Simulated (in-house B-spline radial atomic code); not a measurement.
# Db⁴⁺: a fraction of an electron removed from 6d, part 2 of 2

How does the HSE06 energy of Db⁴⁺ change when part of an electron is removed from 6d?

Calculated with an in-house B-spline radial atomic code; non-relativistic HSE06, spin-polarised. How does the HSE06 energy of Db⁴⁺ change when part of an electron is removed from 6d? The steps go on from the part before.

## Step 10: 0.85 electron removed from 6d

Settings of the run:

```ini
Z = 105
electrons = 100.15
configuration = [Rn] 5f14 6d0.15
hamiltonian = nr
method = hse06
spin_polarised = True
```

Main fields:

```text
status: converged
iterations: 10
energy [hartree]: {"total": -35126.093606, "kinetic": 35120.0322357, "nuclear": -83158.7534408, "coulomb": 13452.3048718, "exact_exchange": -132.193144341, "xc": -407.484128344}
orbitals [hartree, bohr; first row names the columns]:
  - ["name", "occ", "eps", "<r>"]
  - ["1s up", 1.0, -4866.8375, 0.014388]
  - ["1s down", 1.0, -4866.8375, 0.014388]
  - ["2s up", 1.0, -870.33515, 0.059917]
  - ["2s down", 1.0, -870.3349, 0.059917]
  - ["2p up", 3.0, -845.61221, 0.050459]
  - ["2p down", 3.0, -845.61199, 0.050459]
  - ["3s up", 1.0, -231.11243, 0.14764]
  - ["3s down", 1.0, -231.11236, 0.14764]
  - ["3p up", 3.0, -218.66954, 0.13959]
  - ["3p down", 3.0, -218.66948, 0.13959]
  - ["3d up", 5.0, -195.50544, 0.12033]
  - ["3d down", 5.0, -195.5053, 0.12033]
  - ["4s up", 1.0, -64.170736, 0.30752]
  - ["4s down", 1.0, -64.170612, 0.30752]
  - ["4p up", 3.0, -58.138998, 0.30501]
  - ["4p down", 3.0, -58.138855, 0.30501]
  - ["4d up", 5.0, -46.848614, 0.29714]
  - ["4d down", 5.0, -46.848391, 0.29714]
  - ["5s up", 1.0, -16.107999, 0.61372]
  - ["5s down", 1.0, -16.107657, 0.61372]
  - ["5p up", 3.0, -13.553978, 0.63236]
  - ["5p down", 3.0, -13.553626, 0.63236]
  - ["4f up", 7.0, -31.000674, 0.27673]
  - ["4f down", 7.0, -31.000529, 0.27673]
  - ["5d up", 5.0, -8.9671653, 0.6801]
  - ["5d down", 5.0, -8.9667348, 0.68009]
  - ["6s up", 1.0, -3.8369107, 1.3426]
  - ["6s down", 1.0, -3.832684, 1.3421]
  - ["6p up", 3.0, -3.0415975, 1.4655]
  - ["6p down", 3.0, -3.0363626, 1.4649]
  - ["5f up", 7.0, -3.3144611, 0.83838]
  - ["5f down", 7.0, -3.3136369, 0.83807]
  - ["6d up", 0.15, -1.7919751, 1.8623]
sum_r [bohr^k]: {"-1": 791.9881, "1": 47.39099, "2": 42.71591}
energy_minus_base [hartree]: 1.37861877
```

Wall time 1.8 s (1 thread, shared host).

## Step 11: 0.98 electron removed from 6d

Settings of the run:

```ini
Z = 105
electrons = 100.02
configuration = [Rn] 5f14 6d0.02
hamiltonian = nr
method = hse06
spin_polarised = True
```

Main fields:

```text
status: converged
iterations: 10
energy [hartree]: {"total": -35125.8572202, "kinetic": 35119.8017483, "nuclear": -83151.5678346, "coulomb": 13445.5290449, "exact_exchange": -132.185768606, "xc": -407.434410236}
orbitals [hartree, bohr; first row names the columns]:
  - ["name", "occ", "eps", "<r>"]
  - ["1s up", 1.0, -4866.9061, 0.014388]
  - ["1s down", 1.0, -4866.9061, 0.014388]
  - ["2s up", 1.0, -870.40373, 0.059917]
  - ["2s down", 1.0, -870.4037, 0.059917]
  - ["2p up", 3.0, -845.68086, 0.050459]
  - ["2p down", 3.0, -845.68083, 0.050459]
  - ["3s up", 1.0, -231.18061, 0.14764]
  - ["3s down", 1.0, -231.1806, 0.14764]
  - ["3p up", 3.0, -218.73775, 0.13959]
  - ["3p down", 3.0, -218.73775, 0.13959]
  - ["3d up", 5.0, -195.5737, 0.12033]
  - ["3d down", 5.0, -195.57368, 0.12033]
  - ["4s up", 1.0, -64.238691, 0.30752]
  - ["4s down", 1.0, -64.238675, 0.30752]
  - ["4p up", 3.0, -58.206946, 0.30501]
  - ["4p down", 3.0, -58.206927, 0.30501]
  - ["4d up", 5.0, -46.916513, 0.29714]
  - ["4d down", 5.0, -46.916483, 0.29714]
  - ["5s up", 1.0, -16.175486, 0.61372]
  - ["5s down", 1.0, -16.17544, 0.61372]
  - ["5p up", 3.0, -13.621442, 0.63236]
  - ["5p down", 3.0, -13.621395, 0.63236]
  - ["4f up", 7.0, -31.068621, 0.27673]
  - ["4f down", 7.0, -31.068602, 0.27673]
  - ["5d up", 5.0, -9.0345238, 0.68009]
  - ["5d down", 5.0, -9.0344655, 0.68009]
  - ["6s up", 1.0, -3.899006, 1.3409]
  - ["6s down", 1.0, -3.8984358, 1.3408]
  - ["6p up", 3.0, -3.1014556, 1.4626]
  - ["6p down", 3.0, -3.1007499, 1.4625]
  - ["5f up", 7.0, -3.3812313, 0.83787]
  - ["5f down", 7.0, -3.3811197, 0.83783]
  - ["6d up", 0.02, -1.8446775, 1.8528]
sum_r [bohr^k]: {"-1": 791.9197, "1": 47.12434, "2": 42.12949}
energy_minus_base [hartree]: 1.61500449
```

Run time: 1.8 s. Hardware: 1 thread, shared host.

## Step 12: 1 electron removed from 6d

Settings of the run:

```ini
Z = 105
electrons = 100.0
configuration = [Rn] 5f14
hamiltonian = nr
method = hse06
spin_polarised = True
```

Main fields:

```text
status: converged
iterations: 10
energy [hartree]: {"total": -35125.8202455, "kinetic": 35119.7656889, "nuclear": -83150.4573674, "coulomb": 13444.4828461, "exact_exchange": -132.184660872, "xc": -407.426752216}
orbitals [hartree, bohr; up spins, the down spins are equal]:
  - ["name", "occ", "eps", "<r>"]
  - ["1s up", 1.0, -4866.9167, 0.014388]
  - ["2s up", 1.0, -870.41433, 0.059917]
  - ["2p up", 3.0, -845.69147, 0.050459]
  - ["3s up", 1.0, -231.19115, 0.14764]
  - ["3p up", 3.0, -218.74829, 0.13959]
  - ["3d up", 5.0, -195.58425, 0.12033]
  - ["4s up", 1.0, -64.249191, 0.30752]
  - ["4p up", 3.0, -58.217445, 0.30501]
  - ["4d up", 5.0, -46.927004, 0.29714]
  - ["5s up", 1.0, -16.185912, 0.61372]
  - ["5p up", 3.0, -13.631865, 0.63236]
  - ["4f up", 7.0, -31.07912, 0.27673]
  - ["5d up", 5.0, -9.0449296, 0.68008]
  - ["6s up", 1.0, -3.9085889, 1.3406]
  - ["6p up", 3.0, -3.1106915, 1.4621]
  - ["5f up", 7.0, -3.3915447, 0.83779]
sum_r [bohr^k]: {"-1": 791.9091, "1": 47.08351, "2": 42.04019}
energy_minus_base [hartree]: 1.65197925
```

Wall time 1.7 s (1 thread, shared host).

## Step 13: Results

This closing draws on all 2 parts.

| fraction | energy change (eV) | less the straight line (eV) | level 6d up (eV) | sum of <r²> (bohr²) |
| --- | --- | --- | --- | --- |
| 0 | 0.0000 | 0.0000 | -39.563 | 46.826 |
| 0.06 | 2.3929 | -0.3043 | -40.200 | 46.519 |
| 0.19 | 7.7092 | -0.8318 | -41.588 | 45.862 |
| 0.33 | 13.6369 | -1.1975 | -43.093 | 45.170 |
| 0.45 | 18.8859 | -1.3428 | -44.390 | 44.587 |
| 0.5 | 21.1189 | -1.3574 | -44.933 | 44.348 |
| 0.54 | 22.9249 | -1.3495 | -45.367 | 44.157 |
| 0.66 | 28.4475 | -1.2212 | -46.677 | 43.592 |
| 0.85 | 37.5141 | -0.6956 | -48.762 | 42.716 |
| 0.98 | 43.9465 | -0.1071 | -50.196 | 42.129 |
| 1 | 44.9526 | 0.0000 | empty | 42.040 |

**Reading.** From fraction 0 to 1 the energy changes by 44.953 eV. It sags under the straight line by up to 1.36 eV (at 0.5); exact theory is straight between whole electron numbers, so this convex bend is an error (delocalisation) that favours fractional charges. Slater's transition state, the slope from the orbital energy at fraction 0.5 (Janak's theorem), gives 44.933 eV for the whole step. The tabulated ionisation energy is 43 ± 1.9 eV (tabulated theoretical; NIST Atomic Spectra Database), so the whole step is off by +1.95 eV, and minus the highest level at fraction 0 (39.563 eV) by -3.44 eV. These runs leave out relativity, which matters at this nuclear charge. Open shells are averaged (over orientations, and over spins where the run is restricted), while tables refer to the lowest levels. Here exact exchange is taken at spherical fractional occupations, which leaves self-interaction in open p, d and f shells; that spoils the energies somewhat, at whole numbers too.
